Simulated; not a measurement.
# Ga5Ir3: one candidate structure, part 2 of 2

Where does Ga5Ir3 go from the start given, structure listed in a database for this formula (P-4n2, No. 118)?

DFT PBE, scalar-relativistic, plane waves, PAW.

## 4. Relaxing cell and atoms

Input file input.yaml:

```yaml
crystal:
  lattice:
    - [5.8849013663, 0.0, 0.0]
    - [0.0, 5.8849013663, 0.0]
    - [0.0, 0.0, 14.3586639991]
  atoms:
    - { symbol: Ga, position: [0.2288956117, 0.351059716, 0.0525711938] }
    - { symbol: Ga, position: [0.7711043883, 0.648940284, 0.0525711938] }
    - { symbol: Ga, position: [0.351059716, 0.7711043883, 0.9474288062] }
    - { symbol: Ga, position: [0.7288956117, 0.148940284, 0.5525711938] }
    - { symbol: Ga, position: [0.648940284, 0.2288956117, 0.9474288062] }
    - { symbol: Ga, position: [0.2711043883, 0.851059716, 0.5525711938] }
    - { symbol: Ga, position: [0.851059716, 0.7288956117, 0.4474288062] }
    - { symbol: Ga, position: [0.148940284, 0.2711043883, 0.4474288062] }
    - { symbol: Ga, position: [0.3442769999, 0.3074385994, 0.6525881109] }
    - { symbol: Ga, position: [0.6557230001, 0.6925614006, 0.6525881109] }
    - { symbol: Ga, position: [0.3074385994, 0.6557230001, 0.3474118891] }
    - { symbol: Ga, position: [0.8442769999, 0.1925614006, 0.1525881109] }
    - { symbol: Ga, position: [0.6925614006, 0.3442769999, 0.3474118891] }
    - { symbol: Ga, position: [0.1557230001, 0.8074385994, 0.1525881109] }
    - { symbol: Ga, position: [0.8074385994, 0.8442769999, 0.8474118891] }
    - { symbol: Ga, position: [0.1925614006, 0.1557230001, 0.8474118891] }
    - { symbol: Ga, position: [0.3313426731, 0.1686573269, 0.25] }
    - { symbol: Ga, position: [0.6686573269, 0.8313426731, 0.25] }
    - { symbol: Ga, position: [0.1686573269, 0.6686573269, 0.75] }
    - { symbol: Ga, position: [0.8313426731, 0.3313426731, 0.75] }
    - { symbol: Ir, position: [0.0, 0.0, 0.3273912076] }
    - { symbol: Ir, position: [0.0, 0.0, 0.6726087924] }
    - { symbol: Ir, position: [0.5, 0.5, 0.8273912076] }
    - { symbol: Ir, position: [0.5, 0.5, 0.1726087924] }
    - { symbol: Ir, position: [0.0, 0.5, 0.5861925457] }
    - { symbol: Ir, position: [0.5, 0.0, 0.4138074543] }
    - { symbol: Ir, position: [0.5, 0.0, 0.0861925457] }
    - { symbol: Ir, position: [0.0, 0.5, 0.9138074543] }
    - { symbol: Ir, position: [0.0, 0.5, 0.25] }
    - { symbol: Ir, position: [0.5, 0.0, 0.75] }
    - { symbol: Ir, position: [0.0, 0.0, 0.0] }
    - { symbol: Ir, position: [0.5, 0.5, 0.5] }
basis:
  ecutwfc: 420
kpoints:
  mp_grid: { grid: [6, 6, 4] }
hamiltonian:
  xc: pbe
scf:
  occupations: { method: gaussian, width: 0.1 }
output:
  forces: true
  stress: true
  eigenvalues: true
relax:
  adjacent_minimum: "off"
  f_tol: 0.01
  max_steps: 80
  cell: { stress_tol: 0.05 }
```

Run with:

```sh
> dft run input.yaml --threads 4 --pin off --max-ram 10240MiB --backend cpu --events-out ev --progress --plain --runs-dir out
```

Standard output:

```text
Warning: RAYON_NUM_THREADS=4 ignored (pool sized by the plan → 4); use --threads N
Engine: dft, x86_64-unknown-linux-gnu
Pseudopotentials: kind: paw
Pseudopotential: Ga, paw, valence charge 13, recommended cutoff 420 eV (normal), Ga.paw
Pseudopotential: Ir, paw, valence charge 17, recommended cutoff 420 eV (normal), Ir.paw
Functional definition: PBE
  parameter kappa = 0.804
  parameter beta = 0.06672455060314922
  exchange = pbe_x(kappa = kappa, mu = beta*pi^2/3)
  correlation = pbe_c(beta = beta)
Crystal: 32 atoms, lattice volume = 497.270 Å³
Basis set: ecut = 420 eV, 9659 PW (Γ), exchange–correlation on 80×80×192 points (8 copies of the dense FFT grid, shifted against one another)
Bands: 279, of which v1, the nominal top of the filled ones, is band 232 counted from 1 (231 counted from 0)
Symmetry: 8 space group operations
Space group: P-4n2 (ITA 118), of the structure as read, at distance tolerance 7.9e-5 Å
k-points: 30 of 144 (time reversal used)
Non-local potential: Ga, projectors of the file, l = 0: 2, l = 1: 2, l = 2: 3, l = 3: 1
Non-local potential: Ir, projectors of the file, l = 0: 3, l = 1: 2, l = 2: 2, l = 3: 1
PAW form: soft (Blöchl's): semilocal exchange-correlation on the pseudo side does not see the compensation charge
PAW one-centre angular grid: Ga, 590 points (default); XC on 64 Gauss nodes
PAW one-centre angular grid: Ir, 590 points (default); XC on 64 Gauss nodes
Initial density: superposition of atomic densities (neutral atoms: chi_scale 0, normalization atom), corrected by the library's trained network
Initial wavefunctions: pseudopotential atomic-orbital guess
Functional: x = pbe(κ = 0.804, μ = 0.2195149727645171), c = pbe(β = 0.06672455060314922)
SCF iter   1: F=—  HF=-218898.817725 eV  |F-HF|=—  |Δ(HF+E_count)|=         —  Δρ=6.06e-3  dr2=2.54e-1  ethr=1.77e-3  ⟨swp⟩=5.1  Hψ=27285  notcnv=0  defer=335
preconditioner: auto → Kerker (q_TF=auto, 2.697 Å⁻¹)  [metal: Δε(μ)=0.077 eV  Ē_g=13.698 eV  σ=0.100 eV  W_gap=0.39  n_scr=168 (ndim 8)  ℏωp=31.9 eV  f_vac=0.000  D(μ)=2.63/eV (n_scr^D=4)]
SCF iter   2: F=—  HF=-218898.807943 eV  |F-HF|=—  |Δ(HF+E_count)|=   9.78e-3  Δρ=3.40e-3  dr2=9.12e-2  ethr=5.47e-5  ⟨swp⟩=1.0  Hψ=9630  notcnv=0  defer=407
SCF iter   3: F=—  HF=-218898.801426 eV  |F-HF|=—  |Δ(HF+E_count)|=   6.52e-3  Δρ=6.76e-4  dr2=7.06e-3  ethr=1.97e-5  ⟨swp⟩=2.0  Hψ=9370  notcnv=0  defer=407
SCF iter   4: F=—  HF=-218898.800046 eV  |F-HF|=—  |Δ(HF+E_count)|=   1.38e-3  Δρ=3.78e-4  dr2=2.42e-3  ethr=1.52e-6  ⟨swp⟩=2.0  Hψ=12413  notcnv=0  defer=407
SCF iter   5: F=—  HF=-218898.799525 eV  |F-HF|=—  |Δ(HF+E_count)|=   5.21e-4  Δρ=1.44e-4  dr2=2.74e-4  ethr=5.20e-7  ⟨swp⟩=2.0  Hψ=12745  notcnv=0  defer=407
SCF iter   6: F=—  HF=-218898.799489 eV  |F-HF|=—  |Δ(HF+E_count)|=   3.61e-5  Δρ=3.97e-5  dr2=2.03e-5  ethr=5.91e-8  ⟨swp⟩=2.0  Hψ=9541  notcnv=0  defer=407
SCF iter   7: F=—  HF=-218898.799097 eV  |F-HF|=—  |Δ(HF+E_count)|=   3.93e-4  Δρ=1.22e-5  dr2=9.24e-7  ethr=4.37e-9  ⟨swp⟩=2.2  Hψ=10276  notcnv=0  defer=407
SCF iter   8: F=—  HF=-218898.799097 eV  |F-HF|=—  |Δ(HF+E_count)|=   3.29e-8  Δρ=8.58e-6  dr2=2.47e-7  ethr=1.99e-10  ⟨swp⟩=2.0  Hψ=12784  notcnv=0  defer=407
SCF iter   9: F=-218898.799096 eV  HF=-218898.799096 eV  |F-HF|=6.00e-9  |Δ(HF+E_count)|=   3.12e-7  Δρ=2.43e-6  dr2=2.59e-8  ethr=2.16e-11  ⟨swp⟩=9.1  Hψ=38276  notcnv=0
SCF 1 converged in 9 iterations: F = -218898.799096 eV  dr2 = 2.59e-8
relax step   1: F+E_penalty+E_count = -218898.79909633 eV  Δ(F+E_penalty+E_count) = +0.000e0 eV  max|allowed force component| = 1.397e-2 eV/Å  Δτ_max = 0.0000 Å  P = -0.149 GPa  Ω = 497.270 Å³  (9 SCF iters, dr2 threshold 1.00e-7 eV, accepted)
[... 13 lines left out ...]
relax step   2: F+E_penalty+E_count = -218898.79982966 eV  Δ(F+E_penalty+E_count) = -7.333e-4 eV  max|allowed force component| = 6.426e-3 eV/Å  Δτ_max = 0.0022 Å  P = +0.090 GPa  Ω = 496.528 Å³  energy of the carried Pulay correction = +3.673e-4 eV  (6 SCF iters, dr2 threshold 1.04e-7 eV, accepted)
[... 11 lines left out ...]
relax step   3: F+E_penalty+E_count = -218898.79989293 eV  Δ(F+E_penalty+E_count) = -6.327e-5 eV  max|allowed force component| = 4.217e-3 eV/Å  Δτ_max = 0.0008 Å  P = +0.007 GPa  Ω = 496.792 Å³  energy of the carried Pulay correction = +2.365e-4 eV  (6 SCF iters, dr2 threshold 4.12e-8 eV, accepted)
[... 17 lines left out ...]
relax step   4: F+E_penalty+E_count = -218898.79962387 eV  Δ(F+E_penalty+E_count) = +2.691e-4 eV  max|allowed force component| = 4.216e-3 eV/Å  Δτ_max = 0.0000 Å  P = +0.007 GPa  Ω = 496.792 Å³  stress off target by 7.73e-3 GPa  SCF on the basis re-selected at this cell (its energy is not comparable with the rows above)  (8 SCF iters)
basis re-selected at this cell: Δ(F+E_penalty+E_count) = +2.691e-4 eV, ΔP = +0.000 GPa vs the last step (what re-selecting the basis moved, of the pressure what is left beyond the Pulay correction that the steps carried, after the strain that the cell walked since its last selection, with what the two solves' SCF thresholds leave and, on support functions, any second-order correction that the steps lacked; it is no measure of the basis error at this ecutwfc). The dense FFT grid was sized anew with the basis: this SCF ran on 40×40×100 points, the steps before it on 40×40×96, so part of this shift can come from that change (see relax.cell in the input reference). This SCF's stress stands 7.73e-3 GPa from its target on what of the cell is left free (relax.cell.stress_tol is 5.00e-2 GPa) and its largest allowed force component is 4.22e-3 eV/Å (relax.f_tol is 1.00e-2 eV/Å): within both
SCF converged after 8 iterations
Free energy (F): -218898.799624 eV
Harris-Foulkes:  -218898.799624 eV  (|F-HF|=2.91e-11)
Internal energy: -218898.784258 eV  (E = F + TS)
E sigma→0 (E₀):  -218898.791941 eV
Entropy (-TS):   -0.015366 eV (-0.480 meV/atom)
Fermi energy:    16.233431 eV
--- Per-component energies (eV) ---
  E_band       = -1865.312076
  E_kinetic    = 9814.651672
  E_local      = -49014.385663  (includes V_loc(G=0)·N_el)
  E_nonlocal   = 9366.610319
  E_hartree    = 21875.185267
  E_xc         = -4608.378482
  E_vxc        = -4775.681934  (∫ρ·V_xc dr)
  E_paw        = -150458.433891  (= ΣΔE_a)
  E_vpaw       = -11006.875452  (= ΣTr[D̂ρ^β])
  E_aug_tail   = -0.001548  (compensation charges beyond the density's cutoff)
  E_ewald      = -55874.031932
  E_smearing   = -0.015366  (= −TS)
  E_closure    = 0.000000  (closes the sum)
  Σ components = -218898.799624   (vs F -218898.799624, Δ=0.00e0)
--- Forces (eV/Å), atoms counted from 1 ---
  atom   1  Ga     0.00123839     0.00044657     0.00038268
  atom   2  Ga    -0.00123839    -0.00044657     0.00038268
  atom   3  Ga     0.00044657    -0.00123839    -0.00038268
  atom   4  Ga     0.00123839    -0.00044657     0.00038268
  atom   5  Ga    -0.00044657     0.00123839    -0.00038268
  atom   6  Ga    -0.00123839     0.00044657     0.00038268
  atom   7  Ga     0.00044657     0.00123839    -0.00038268
  atom   8  Ga    -0.00044657    -0.00123839    -0.00038268
  atom   9  Ga    -0.00074738    -0.00246861    -0.00117060
  atom  10  Ga     0.00074738     0.00246861    -0.00117060
  atom  11  Ga    -0.00246861     0.00074738     0.00117060
  atom  12  Ga    -0.00074738     0.00246861    -0.00117060
  atom  13  Ga     0.00246861    -0.00074738     0.00117060
  atom  14  Ga     0.00074738    -0.00246861    -0.00117060
  atom  15  Ga    -0.00246861    -0.00074738     0.00117060
  atom  16  Ga     0.00246861     0.00074738     0.00117060
  atom  17  Ga    -0.00147105     0.00147105     0.00000000
  atom  18  Ga     0.00147105    -0.00147105    -0.00000000
  atom  19  Ga     0.00147105     0.00147105    -0.00000000
  atom  20  Ga    -0.00147105    -0.00147105     0.00000000
  atom  21  Ir     0.00000000     0.00000000     0.00421567
  atom  22  Ir     0.00000000     0.00000000    -0.00421567
  atom  23  Ir     0.00000000     0.00000000     0.00421567
  atom  24  Ir     0.00000000     0.00000000    -0.00421567
  atom  25  Ir    -0.00000000    -0.00000000     0.00065663
  atom  26  Ir    -0.00000000    -0.00000000    -0.00065663
  atom  27  Ir    -0.00000000    -0.00000000     0.00065663
  atom  28  Ir    -0.00000000    -0.00000000    -0.00065663
  atom  29  Ir    -0.00000000    -0.00000000    -0.00000000
  atom  30  Ir    -0.00000000    -0.00000000    -0.00000000
  atom  31  Ir     0.00000000     0.00000000     0.00000000
  atom  32  Ir     0.00000000     0.00000000     0.00000000
  max |Σ_I F_I| component: 4.77e-17 eV/Å
--- Stress (GPa, compression-positive) ---
        0.007731       0.000000       0.000000
        0.000000       0.007731       0.000000
        0.000000       0.000000       0.006945
  P = ⅓ Tr σ = 0.0075 GPa (0.075 kbar)
--- Band table (eV; the first three rows and the last of 30) ---
  k-point 0: bands = ["-75.9504", "-75.9504", "-75.9115", "-75.9115", "-75.9114", "-75.9114", "-75.8393", "-75.8393", "-75.8392", "-75.8392", "-75.7775", "-75.7775", "-32.9032", "-32.9032", "-32.9032", "-32.9032", "-32.8766", "-32.8766", "-32.8745", "-32.8745", "-32.8670", "-32.8670", "-32.8484", "-32.8484", "-32.8452", "-32.8452", "-32.8261", "-32.8261", "-32.8120", "-32.8118", "-32.8116", "-32.8114", "-32.7954", "-32.7954", "-32.7906", "-32.7906", "-32.7312", "-32.7312", "-32.7128", "-32.7128", "-32.6978", "-32.6977", "-32.6975", "-32.6974", "-32.6586", "-32.6586", "-32.6057", "-32.6057", "1.2070", "1.2102", "1.2230", "1.2278", "1.2288", "1.2311", "1.2313", "1.2313", "1.2460", "1.2460", "1.2612", "1.2643", "1.2647", "1.2827", "1.2833", "1.2853", "1.2908", "1.2908", "1.2945", "1.3019", "1.3019", "1.3119", "1.3158", "1.3180", "1.3227", "1.3265", "1.3265", "1.3266", "1.3329", "1.3329", "1.3332", "1.3363", "1.3414", "1.3485", "1.3502", "1.3502", "1.3566", "1.3593", "1.3593", "1.3693", "1.3693", "1.3756", "1.3791", "1.3791", "1.3871", "1.3878", "1.3878", "1.3927", "1.3971", "1.4001", "1.4014", "1.4028", "1.4184", "1.4217", "1.4217", "1.4266", "1.4282", "1.4282", "1.4284", "1.4310", "1.4349", "1.4349", "1.4447", "1.4447", "1.4502", "1.4514", "1.4519", "1.4519", "1.4559", "1.4616", "1.4616", "1.4627", "1.4723", "1.4758", "1.4758", "1.4780", "1.4791", "1.4791", "1.4796", "1.4796", "1.4818", "1.4818", "1.4860", "1.4882", "1.5058", "1.5058", "1.5077", "1.5121", "1.5137", "1.5137", "1.5170", "1.5201", "1.5254", "1.5308", "1.5308", "1.5309", "1.5358", "1.5358", "1.5646", "1.5646", "4.5777", "5.2600", "5.5538", "7.6539", "7.6711", "8.6721", "8.6884", "9.2573", "9.2573", "9.3506", "9.3506", "9.4982", "9.5001", "9.5084", "9.5084", "9.5867", "9.9489", "9.9503", "10.0632", "10.0632", "10.2185", "10.2185", "10.4454", "10.5580", "11.1070", "11.1376", "11.5201", "11.6102", "11.8263", "11.9141", "11.9830", "11.9830", "12.0152", "12.0338", "12.1448", "12.1925", "12.1925", "12.3141", "12.5162", "12.8016", "12.8016", "12.8973", "12.9426", "12.9426", "12.9547", "12.9909", "13.0066", "13.0066", "13.0199", "13.0199", "13.0254", "13.1037", "13.1060", "13.2125", "13.2125", "13.5923", "13.6350", "13.6350", "13.6839", "13.8012", "14.0529", "14.0529", "14.1383", "14.1412", "14.1412", "14.1544", "14.1926", "14.2628", "14.2775", "14.2779", "14.3551", "14.3551", "14.4617", "14.4996", "14.5711", "14.6514", "14.7382", "14.7421", "14.7607", "15.2130", "15.2130", "15.3308", "15.3308", "16.1423", "16.1653", "16.4785", "16.4816", "16.5900", "16.8777", "17.0237", "17.4397", "17.4397", "17.4651", "17.4651", "18.2126", "18.2261", "18.3723", "18.6912", "19.0027", "19.1089", "19.1281", "19.4506", "19.5079", "19.5247", "19.5247", "19.5864", "19.6223", "19.6223", "19.7268", "19.7529", "19.7675", "19.8227", "19.8227", "20.1418", "20.1418", "20.5805", "20.6000", "21.2194", "21.2620", "22.6854", "22.6854", "22.7536", "22.7536", "22.8830", "22.9531", "22.9531", "23.1333", "23.1333", "23.1849", "23.2829", "23.4187"]
[... 3 lines left out ...]
--- Relaxed structure (3 steps of the walk, 3 accepted, 1 SCFs on fresh bases) ---
  F+E_penalty+E_count = -218898.79962387 eV   max|allowed force component| = 4.216e-3 eV/Å   (the final SCF, on the basis selected at the relaxed cell)
  cell:  # Å, volume = 496.7920 Å³
    - [5.880540184499826, 1.1176493445978038e-36, -4.482056682287567e-19]
    - [1.1176493445978038e-36, 5.880540184499826, 8.82942982232265e-35]
    - [-1.0935841048148395e-18, 2.1543065589572227e-34, 14.366141769305885]
  atoms:
    - { symbol: Ga, position: [0.2288881094270444, 0.3512538227038749, 0.05251243975571503] }
    - { symbol: Ga, position: [0.7711118905729557, 0.6487461772961252, 0.05251243975571503] }
    - { symbol: Ga, position: [0.3512538227038749, 0.7711118905729557, 0.947487560244285] }
    - { symbol: Ga, position: [0.7288881094270443, 0.1487461772961251, 0.552512439755715] }
    - { symbol: Ga, position: [0.6487461772961252, 0.2288881094270444, 0.947487560244285] }
    - { symbol: Ga, position: [0.27111189057295554, 0.8512538227038748, 0.552512439755715] }
    - { symbol: Ga, position: [0.8512538227038748, 0.7288881094270443, 0.447487560244285] }
    - { symbol: Ga, position: [0.1487461772961251, 0.27111189057295554, 0.447487560244285] }
    - { symbol: Ga, position: [0.3444366206499795, 0.307385554505993, 0.6525019678618702] }
    - { symbol: Ga, position: [0.6555633793500204, 0.6926144454940072, 0.6525019678618702] }
    - { symbol: Ga, position: [0.307385554505993, 0.6555633793500204, 0.34749803213812985] }
    - { symbol: Ga, position: [0.8444366206499794, 0.192614445494007, 0.1525019678618701] }
    - { symbol: Ga, position: [0.6926144454940072, 0.3444366206499795, 0.34749803213812985] }
    - { symbol: Ga, position: [0.1555633793500206, 0.8073855545059928, 0.1525019678618701] }
    - { symbol: Ga, position: [0.8073855545059928, 0.8444366206499794, 0.8474980321381298] }
    - { symbol: Ga, position: [0.192614445494007, 0.1555633793500206, 0.8474980321381298] }
    - { symbol: Ga, position: [0.3313317692545822, 0.16866823074541784, 0.25] }
    - { symbol: Ga, position: [0.6686682307454178, 0.8313317692545822, 0.25] }
    - { symbol: Ga, position: [0.16866823074541784, 0.6686682307454178, 0.7499999999999999] }
    - { symbol: Ga, position: [0.8313317692545822, 0.3313317692545822, 0.7499999999999999] }
    - { symbol: Ir, position: [-1.1399537351624571e-20, -1.2953992005615603e-21, 0.3275127795400822] }
    - { symbol: Ir, position: [5.066474593323259e-21, -1.2953992005615911e-21, 0.6724872204599179] }
    - { symbol: Ir, position: [0.5, 0.5, 0.8275127795400821] }
    - { symbol: Ir, position: [0.5, 0.5, 0.17248722045991782] }
    - { symbol: Ir, position: [-3.9354580509550256e-21, 0.5, 0.5862038999863427] }
    - { symbol: Ir, position: [0.5, -1.295399200561528e-21, 0.4137961000136574] }
    - { symbol: Ir, position: [0.5, -1.2953992005616118e-21, 0.08620389998634263] }
    - { symbol: Ir, position: [-2.397604707345817e-21, 0.5, 0.9137961000136573] }
    - { symbol: Ir, position: [-3.1665313791502046e-21, 0.5, 0.25] }
    - { symbol: Ir, position: [0.5, -1.2953992005615636e-21, 0.7499999999999999] }
    - { symbol: Ir, position: [-3.166531379150598e-21, -1.295399200561552e-21, 8.84866043916825e-22] }
    - { symbol: Ir, position: [0.5, 0.5, 0.5] }
```

Run time: 19 min. Hardware: 4 threads of AMD EPYC 7R43 (Zen 3), shared host; peak memory 4.7 GiB.

The steps of the relaxation:

```csv
step,E - E(step 1) (eV/cell),largest force component (eV/Å),pressure (GPa),volume (Å³)
1,0.0000,0.0140,-0.15,497.27
2,-0.0007,0.0064,0.09,496.53
3,-0.0008,0.0042,0.01,496.79
4,-0.0005,0.0042,0.01,496.79
```

Step 1 is the start. Step 4 repeats the geometry before it on a plane-wave basis chosen anew for that cell, so its energy need not be comparable with the rows above.

|  | before | after | change |
| --- | --- | --- | --- |
| a (Å) | 5.885 | 5.881 | -0.1 % |
| b (Å) | 5.885 | 5.881 | -0.1 % |
| c (Å) | 14.359 | 14.366 | +0.1 % |
| volume (Å³/atom) | 15.54 | 15.52 | -0.1 % |
| shortest distance (Å) | 2.454 | 2.454 | 0.0 % |
| space group (0.01 Å) | P-4n2 | P-4n2 | same |

Forces and stress were held to the start's 8 operations: a distortion of lower symmetry was not tested.

## 5. Results

The summary covers parts 1 to 2. Changes of volume or cell count from the first structure of part 1.

Formation energies count from the elements, computed with the same settings in runs not shown here.

```
                          quantity                                                                       value
                              cell  a = 5.881 Å, b = 5.881 Å, c = 14.366 Å, α = 90.00°, β = 90.00°, γ = 90.00°
                       space group                                                             P-4n2 (No. 118)
                            volume                                                               15.52 Å³/atom
                   gap on the mesh                                                                none (metal)
formation energy from the elements                                                              -0.458 eV/atom
```

What this shows: The space group stayed P-4n2, and from the first guess the volume went from 15.11 to 15.52 Å³/atom. With -0.46 eV/atom it lies under the elements, which doesn't yet make it stable against other compounds of them. The runs treat Ir without spin-orbit coupling.
